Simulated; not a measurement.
# GaI3: a spread of methods and bases

Aim: run GaI3 under a spread of inputs, and see what each costs and gives.

Program: an electronic-structure code, Gaussian basis. Level of theory: the settings change from run to run. These are calculated values, not measurements.

### Step 1. The geometry

The geometry comes from an earlier relaxation with PBE0-D4 in a triple-zeta def2 set; it is a stationary point. I takes a core potential in def2 sets; no spin-orbit term is included.

SMILES `[I][Ga]([I])[I]`, 4 atoms, charge 0, spin multiplicity 1.

Atoms are counted from 1 here; the program's logs count them from 0.

Bond lengths: I1–Ga2 2.468 Å, Ga2–I3 2.468 Å, Ga2–I4 2.468 Å. Angles: I1–Ga2–I3 120.0°, I1–Ga2–I4 120.0°, I3–Ga2–I4 120.0°.

### Step 2. revPBE/def2-TZVPP

Options: charge +1, multiplicity 2, atoms shaken by 0.03 Å, D3(BJ) with three-body dispersion, the search for lower states set to full.

in.yaml

```yaml
crystal:
  periodic: [false, false, false]
  atoms:
    - {symbol: I, position_ang: [1.656756, -0.243491, 1.829236]}
    - {symbol: Ga, position_ang: [-0.008308, -0.005604, -0.026557]}
    - {symbol: I, position_ang: [-1.310847, -1.950296, -0.740499]}
    - {symbol: I, position_ang: [-0.345961, 2.146609, -1.136947]}
basis:
  gaussian: {orbitals: def2-TZVPP}
total_charge: 1
magnetization: {spin_polarized: true, initial_magnetization: 1}
hamiltonian: {xc: {name: revPBE}, dispersion: d3bjatm}
scf: {lower_state_search: full}
output: {forces: true}
```

On the command line:

```sh
$ dft run in.yaml --threads 4 --pin off --events-out ev --progress --plain --max-ram 10444MiB
```

The log of the run, cut to the lines that bear on the results:

```text
Functional definition: revPBE
  name "revPBE"
  cite "Zhang & Yang, Phys. Rev. Lett. 80, 890 (1998) doi:10.1103/PhysRevLett.80.890"
  cite "Perdew, Burke & Ernzerhof, Phys. Rev. Lett. 77, 3865 (1996) doi:10.1103/PhysRevLett.77.3865"
[...]
1469 factors; their error is unknown
[...]
mean field -76676.19999587 eV, -2817.7983768532 hartree, gradient 4.9e-6 eV, S^2 0.751809; 14 other end points of the search recorded, 0 dependent functions left out
[...]
reference -76676.20004327 eV, -2817.7983785952 hartree; 53, 52 occupied and 145, 146 virtual orbitals, 1469 factors
Total energy: -76676.56206464 eV, -2817.8116826350 hartree
Atom 0 at     1.656756    -0.243491     1.829236 Å, force     0.022190    -0.000494     0.024573 eV/Å
Atom 1 at    -0.008308    -0.005604    -0.026557 Å, force     0.339664    -0.045370     0.376363 eV/Å
Atom 2 at    -1.310847    -1.950296    -0.740499 Å, force    -0.301474    -0.484362    -0.152524 eV/Å
Atom 3 at    -0.345961     2.146609    -1.136947 Å, force    -0.060380     0.530226    -0.248412 eV/Å
Dipole moment:     0.000634    -0.002003     0.001721 e Å
```

It took 16 s on 4 threads of INTEL XEON PLATINUM 8581C at 2.30GHz, shared host; peak memory 0.64 GiB.

Largest force 0.591 eV/Å, ⟨S²⟩ 0.752.

### Step 3. r2SCAN0/def2-mTZVPP

in.yaml

```yaml
crystal:
  periodic: [false, false, false]
  atoms:
    - {symbol: I, position_ang: [1.668182, -0.220425, 1.815538]}
    - {symbol: Ga, position_ang: [0.013929, -0.015061, -0.005071]}
    - {symbol: I, position_ang: [-1.303094, -1.982424, -0.703918]}
    - {symbol: I, position_ang: [-0.323517, 2.157711, -1.126949]}
basis:
  gaussian: {orbitals: def2-mTZVPP}
hamiltonian: {xc: {name: r2SCAN0}}
output: {forces: true}
```

Same command.

The log of the run, cut to the lines that bear on the results:

```text
Functional definition: r2SCAN0
  name "r2SCAN0"
  cite "Bursch, Neugebauer, Ehlert & Grimme, J. Chem. Phys. 156, 134105 (2022) doi:10.1063/5.0086040"
  cite "Furness, Kaplan, Ning, Perdew & Sun, J. Phys. Chem. Lett. 11, 8208 (2020) doi:10.1021/acs.jpclett.0c02405"
  cite "Furness, Kaplan, Ning, Perdew & Sun, J. Phys. Chem. Lett. 11, 9248 (2020) doi:10.1021/acs.jpclett.0c03077"
  parent r2scan
[...]
1331 factors; integrals over basis functions are off by at most 1.3e-4 eV
[...]
mean field -76685.06639272 eV, -2818.1242109274 hartree, gradient 1.9e-5 eV, S^2 0.000000; 0 other end points of the search recorded, 0 dependent functions left out
[...]
reference -76685.06640092 eV, -2818.1242112288 hartree; 53, 53 occupied and 91, 91 virtual orbitals, 1331 factors
Total energy: -76685.06640092 eV, -2818.1242112288 hartree
Atom 0 at     1.668182    -0.220425     1.815538 Å, force    -0.023806     0.002942    -0.026224 eV/Å
Atom 1 at     0.013929    -0.015061    -0.005071 Å, force    -0.000154    -0.000032    -0.000066 eV/Å
Atom 2 at    -1.303094    -1.982424    -0.703918 Å, force     0.019111     0.028608     0.010092 eV/Å
Atom 3 at    -0.323517     2.157711    -1.126949 Å, force     0.004849    -0.031518     0.016197 eV/Å
Dipole moment:     0.000053    -0.000004     0.000044 e Å
```

It took 3.1 s on 4 threads of INTEL XEON PLATINUM 8581C at 2.30GHz, shared host; peak memory 0.44 GiB.

Largest force 0.036 eV/Å, dipole 0.00 D.

### Step 4. B3LYP/def2-SVPD

Set apart from the defaults: atoms shaken by 0.03 Å, a grid of angular degree 11, D3(BJ) dispersion, relativity set to scalar.

in.yaml

```yaml
crystal:
  periodic: [false, false, false]
  atoms:
    - {symbol: I, position_ang: [1.624656, -0.236234, 1.855849]}
    - {symbol: Ga, position_ang: [0.036513, -0.050327, 0.015200]}
    - {symbol: I, position_ang: [-1.314031, -1.990123, -0.677036]}
    - {symbol: I, position_ang: [-0.387073, 2.160568, -1.162754]}
basis:
  gaussian: {orbitals: def2-SVPD, final_grid: {core_spheres: 5, valence_spheres: 4, degree: 11}}
hamiltonian: {xc: {name: B3LYP}, dispersion: d3bj, pseudopotentials: {relativity: scalar}}
output: {forces: true}
```

The command is unchanged.

The log of the run, cut to the lines that bear on the results:

```text
Functional definition: B3LYP
  name "B3LYP"
  cite "Stephens, Devlin, Chabalowski & Frisch, J. Phys. Chem. 98, 11623 (1994) doi:10.1021/j100096a001"
  cite "Becke, Phys. Rev. A 38, 3098 (1988) doi:10.1103/PhysRevA.38.3098"
  cite "Lee, Yang & Parr, Phys. Rev. B 37, 785 (1988) doi:10.1103/PhysRevB.37.785"
  cite "Vosko, Wilk & Nusair, Can. J. Phys. 58, 1200 (1980) doi:10.1139/p80-159"
[...]
1692 factors; integrals over basis functions are off by at most 1.6e-4 eV
[...]
mean field -77096.76316561 eV, -2833.2537882731 hartree, gradient 2.6e-5 eV, S^2 0.000000; 0 other end points of the search recorded, 0 dependent functions left out
[...]
reference -77096.76345362 eV, -2833.2537988574 hartree; 53, 53 occupied and 90, 90 virtual orbitals, 1692 factors
Total energy: -77097.15914523 eV, -2833.2683402559 hartree
Relativity: scalar
Atom 0 at     1.624656    -0.236234     1.855849 Å, force     0.441920    -0.022189     0.454108 eV/Å
Atom 1 at     0.036513    -0.050327     0.015200 Å, force    -0.494785     0.634569    -0.631838 eV/Å
Atom 2 at    -1.314031    -1.990123    -0.677036 Å, force    -0.111675    -0.295694    -0.055019 eV/Å
Atom 3 at    -0.387073     2.160568    -1.162754 Å, force     0.164540    -0.316686     0.232750 eV/Å
Dipole moment:     0.047487    -0.067320     0.057598 e Å
```

Run time: 2.4 s. Hardware: 4 threads of INTEL XEON PLATINUM 8581C at 2.30GHz, shared host; peak memory 0.53 GiB.

Largest force 1.023 eV/Å, dipole 0.48 D.

### Step 5. B3LYP/def2-mTZVPP

Options: a grid of angular degree 11, high accuracy.

in.yaml

```yaml
crystal:
  periodic: [false, false, false]
  atoms:
    - {symbol: I, position_ang: [1.668182, -0.220425, 1.815538]}
    - {symbol: Ga, position_ang: [0.013929, -0.015061, -0.005071]}
    - {symbol: I, position_ang: [-1.303094, -1.982424, -0.703918]}
    - {symbol: I, position_ang: [-0.323517, 2.157711, -1.126949]}
basis:
  gaussian: {orbitals: def2-mTZVPP, final_grid: {core_spheres: 5, valence_spheres: 4, degree: 11}}
hamiltonian: {xc: {name: B3LYP}}
accuracy: high
```

Same command.

The log of the run, cut to the lines that bear on the results:

```text
Functional definition: B3LYP
  name "B3LYP"
  cite "Stephens, Devlin, Chabalowski & Frisch, J. Phys. Chem. 98, 11623 (1994) doi:10.1021/j100096a001"
  cite "Becke, Phys. Rev. A 38, 3098 (1988) doi:10.1103/PhysRevA.38.3098"
  cite "Lee, Yang & Parr, Phys. Rev. B 37, 785 (1988) doi:10.1103/PhysRevB.37.785"
  cite "Vosko, Wilk & Nusair, Can. J. Phys. 58, 1200 (1980) doi:10.1139/p80-159"
[...]
2543 factors; integrals over basis functions are off by at most 2.5e-8 eV
[...]
mean field -76687.10857844 eV, -2818.1992598686 hartree, gradient 1.6e-8 eV, S^2 0.000000; 0 other end points of the search recorded, 0 dependent functions left out
reference -76687.10861797 eV, -2818.1992613214 hartree; 53, 53 occupied and 91, 91 virtual orbitals, 2543 factors
Total energy: -76687.10861797 eV, -2818.1992613214 hartree
```

Wall time 2.9 s (4 threads of INTEL XEON PLATINUM 8581C at 2.30GHz, shared host); peak memory 0.73 GiB.

### Step 6. SVWN5/ANO-RCC-VTZP

Set apart from the defaults: a grid of angular degree 23.

in.yaml: that of step 5 with these lines changed.

```diff
@@ -8,4 +8,3 @@
 basis:
-  gaussian: {orbitals: def2-mTZVPP, final_grid: {core_spheres: 5, valence_spheres: 4, degree: 11}}
-hamiltonian: {xc: {name: B3LYP}}
-accuracy: high
+  gaussian: {orbitals: ANO-RCC-VTZP, final_grid: {core_spheres: 8, valence_spheres: 7, degree: 23}}
+hamiltonian: {xc: {name: SVWN5}}
```

The command is unchanged.

The log of the run:

```text
Functional definition: SVWN5
  name "SVWN5"
  cite "Dirac, Proc. Camb. Phil. Soc. 26, 376 (1930) doi:10.1017/S0305004100016108"
  cite "Slater, Phys. Rev. 81, 385 (1951) doi:10.1103/PhysRev.81.385"
  cite "Vosko, Wilk & Nusair, Can. J. Phys. 58, 1200 (1980) doi:10.1139/p80-159"
  exchange = slater_x
  correlation = vwn5_c
2242 factors; their error is unknown
mean field evaluation 1: about -633160.3404 eV, gradient 3.5e1 eV
mean field evaluation 2: about -633157.4828 eV, gradient 7.2e1 eV
mean field evaluation 4: about -633161.5692 eV, gradient 4.2e0 eV
mean field evaluation 8: about -633161.5946 eV, gradient 1.5e-2 eV
mean field -633161.56596774 eV, -23268.2583769909 hartree, gradient 7.9e-5 eV, S^2 0.000000; 0 other end points of the search recorded, 0 dependent functions left out
reference -633161.56601818 eV, -23268.2583788443 hartree; 95, 95 occupied and 152, 152 virtual orbitals, 2242 factors
Total energy: -633161.56601818 eV, -23268.2583788443 hartree
Relativity: scalar
```

Run time: 3.7 s. Hardware: 4 threads of INTEL XEON PLATINUM 8581C at 2.30GHz, shared host; peak memory 0.78 GiB.

### Step 7. PBE-QIDH/def2-mTZVP

Set apart from the defaults: finite nuclei.

in.yaml: that of step 6 with these lines changed.

```diff
@@ -8,3 +8,4 @@
 basis:
-  gaussian: {orbitals: ANO-RCC-VTZP, final_grid: {core_spheres: 8, valence_spheres: 7, degree: 23}}
-hamiltonian: {xc: {name: SVWN5}}
+  gaussian: {orbitals: def2-mTZVP, nuclear_model: gaussian}
+hamiltonian: {xc: {name: PBE-QIDH}}
+output: {forces: true}
```

Same command.

The log of the run, cut to the lines that bear on the results:

```text
Functional definition: PBE-QIDH
  name "PBE-QIDH"
  cite "Brémond, Sancho-García, Pérez-Jiménez & Adamo, J. Chem. Phys. 141, 031101 (2014) doi:10.1063/1.4890314"
  cite "Perdew, Burke & Ernzerhof, Phys. Rev. Lett. 77, 3865 (1996) doi:10.1103/PhysRevLett.77.3865"
[...]
1331 factors; integrals over basis functions are off by at most 1.3e-4 eV
[...]
mean field -76633.97809233 eV, -2816.2467505169 hartree, gradient 1.6e-6 eV, S^2 0.000000; 0 other end points of the search recorded, 0 dependent functions left out
21 core orbitals not correlated: weight in the atoms' cores, before any rotation towards them, 1.000 or more for the frozen orbitals, at most 0.000 for the correlated occupied ones
reference -76633.97810302 eV, -2816.2467509099 hartree; 32, 32 occupied and 91, 91 virtual orbitals, 1331 factors
second order -19.91959750 eV of doubles, -0.00000000 eV of singles
[...]
Total energy: -76640.61796885 eV, -2816.4907614787 hartree
Atom 0 at     1.668182    -0.220425     1.815538 Å, force    -0.037744     0.004672    -0.041563 eV/Å
Atom 1 at     0.013929    -0.015061    -0.005071 Å, force    -0.000230    -0.000024    -0.000146 eV/Å
Atom 2 at    -1.303094    -1.982424    -0.703918 Å, force     0.030200     0.044990     0.016040 eV/Å
Atom 3 at    -0.323517     2.157711    -1.126949 Å, force     0.007774    -0.049639     0.025670 eV/Å
Dipole moment:     0.000055    -0.000005     0.000045 e Å
```

Run time: 4.9 s. Hardware: 4 threads of INTEL XEON PLATINUM 8581C at 2.30GHz, shared host; peak memory 0.57 GiB.

Largest force 0.057 eV/Å, dipole 0.00 D.

### Step 8. revPBE/def2-TZVP

Set apart from the defaults: charge -1, multiplicity 2.

in.yaml: that of step 7 with these lines changed.

```diff
@@ -8,4 +8,6 @@
 basis:
-  gaussian: {orbitals: def2-mTZVP, nuclear_model: gaussian}
-hamiltonian: {xc: {name: PBE-QIDH}}
+  gaussian: {orbitals: def2-TZVP}
+total_charge: -1
+magnetization: {spin_polarized: true, initial_magnetization: 1}
+hamiltonian: {xc: {name: revPBE}}
 output: {forces: true}
```

The command is unchanged.

The log of the run, cut to the lines that bear on the results:

```text
Functional definition: revPBE
  name "revPBE"
  cite "Zhang & Yang, Phys. Rev. Lett. 80, 890 (1998) doi:10.1103/PhysRevLett.80.890"
  cite "Perdew, Burke & Ernzerhof, Phys. Rev. Lett. 77, 3865 (1996) doi:10.1103/PhysRevLett.77.3865"
[...]
1469 factors; their error is unknown
[...]
mean field -76686.11710514 eV, -2818.1628238968 hartree, gradient 1.9e-5 eV, S^2 0.752135; 3 other end points of the search recorded, 0 dependent functions left out
[...]
reference -76686.11714852 eV, -2818.1628254909 hartree; 54, 53 occupied and 144, 145 virtual orbitals, 1469 factors
Total energy: -76686.11714852 eV, -2818.1628254909 hartree
Atom 0 at     1.668182    -0.220425     1.815538 Å, force     1.738587    -0.215819     1.913575 eV/Å
Atom 1 at     0.013929    -0.015061    -0.005071 Å, force     0.000325    -0.000169    -0.000200 eV/Å
Atom 2 at    -1.303094    -1.982424    -0.703918 Å, force    -1.384130    -2.067307    -0.734405 eV/Å
Atom 3 at    -0.323517     2.157711    -1.126949 Å, force    -0.354782     2.283295    -1.178970 eV/Å
Dipole moment:     0.000015     0.000007     0.000013 e Å
```

Wall time 3.1 s (4 threads of INTEL XEON PLATINUM 8581C at 2.30GHz, shared host); peak memory 0.36 GiB.

Largest force 2.594 eV/Å, ⟨S²⟩ 0.752.

### Step 9. PBE0/def2-SVPD

This run has coordinates scaled by 1.12, relativity set to none.

in.yaml

```yaml
crystal:
  periodic: [false, false, false]
  atoms:
    - {symbol: I, position_ang: [1.868364, -0.246876, 2.033402]}
    - {symbol: Ga, position_ang: [0.015600, -0.016868, -0.005680]}
    - {symbol: I, position_ang: [-1.459465, -2.220315, -0.788388]}
    - {symbol: I, position_ang: [-0.362339, 2.416637, -1.262183]}
basis:
  gaussian: {orbitals: def2-SVPD}
hamiltonian: {xc: {name: PBE0}, pseudopotentials: {relativity: none}}
```

Launched as before.

The log of the run:

```text
Functional definition: PBE0
  name "PBE0"
  cite "Adamo & Barone, J. Chem. Phys. 110, 6158 (1999) doi:10.1063/1.478522"
  cite "Perdew, Burke & Ernzerhof, Phys. Rev. Lett. 77, 3865 (1996) doi:10.1103/PhysRevLett.77.3865"
  parent pbe
  parameter a = 0.25
  parameter kappa = 0.804
  parameter beta = 0.06672455060314922
  exchange = (1 - a)*pbe_x(kappa = kappa, mu = beta*pi^2/3) + a*exact_x
  correlation = pbe_c(beta = beta)
1687 factors; integrals over basis functions are off by at most 1.4e-4 eV
mean field evaluation 1: about -76670.2446 eV, gradient 2.4e1 eV
mean field evaluation 2: about -76667.3223 eV, gradient 4.2e1 eV
mean field evaluation 4: about -76671.6268 eV, gradient 1.1e0 eV
mean field evaluation 8: about -76671.6431 eV, gradient 5.9e-3 eV
mean field -76671.64308605 eV, -2817.6309135060 hartree, gradient 7.3e-5 eV, S^2 0.000000; 0 other end points of the search recorded, 0 dependent functions left out
reference -76671.64314662 eV, -2817.6309157319 hartree; 53, 53 occupied and 90, 90 virtual orbitals, 1687 factors
Total energy: -76671.64314662 eV, -2817.6309157319 hartree
```

Wall time 2.2 s (4 threads of INTEL XEON PLATINUM 8581C at 2.30GHz, shared host); peak memory 0.53 GiB.

### Step 10. The runs in one table

| level | charge | multiplicity | geometry | functions | energy (eV) | time |
| --- | --- | --- | --- | --- | --- | --- |
| revPBE/def2-TZVPP | 1 | 2 | shaken | 198 | -76676.562 | 16 s |
| r2SCAN0/def2-mTZVPP | 0 | 1 | relaxed | 144 | -76685.066 | 3.1 s |
| B3LYP/def2-SVPD | 0 | 1 | shaken | 143 | -77097.159 | 2.4 s |
| B3LYP/def2-mTZVPP | 0 | 1 | relaxed | 144 | -76687.109 | 2.9 s |
| SVWN5/ANO-RCC-VTZP | 0 | 1 | relaxed | 247 | -633161.566 | 3.7 s |
| PBE-QIDH/def2-mTZVP | 0 | 1 | relaxed | 144 | -76640.618 | 4.9 s |
| revPBE/def2-TZVP | -1 | 2 | relaxed | 198 | -76686.117 | 3.1 s |
| PBE0/def2-SVPD | 0 | 1 | scaled | 143 | -76671.643 | 2.2 s |

### Step 11. What came out

```
                                         quantity                    value
                                             runs                        8
                                         quickest    PBE0/def2-SVPD, 2.2 s
                                          slowest  revPBE/def2-TZVPP, 16 s
spread of total energies, same state and geometry              556520.9 eV
                  dipole, same state and geometry           0.00 to 0.00 D
```

What this shows: Run time spans a factor of 7, from PBE0/def2-SVPD to revPBE/def2-TZVPP. The jobs differ in tasks and options as well as level. The totals spread over 556521 eV; they can't be compared across methods or bases. Some of these runs are scalar-relativistic and others not, which shifts the totals of all-electron atoms past neon by eV; core potentials, where a basis has them, take the core out of the total altogether. At the PBE0-D4/def2-TZVP geometry and in the same state, runs without warnings or point charges leave forces up to 0.06 eV/Å (PBE-QIDH/def2-mTZVP), against 1.0 eV/Å where the atoms were moved.

Hardware used for the timed runs behind this: 4 threads of Intel Xeon Platinum 8581C. The machines were shared with other jobs. The program was a development build.
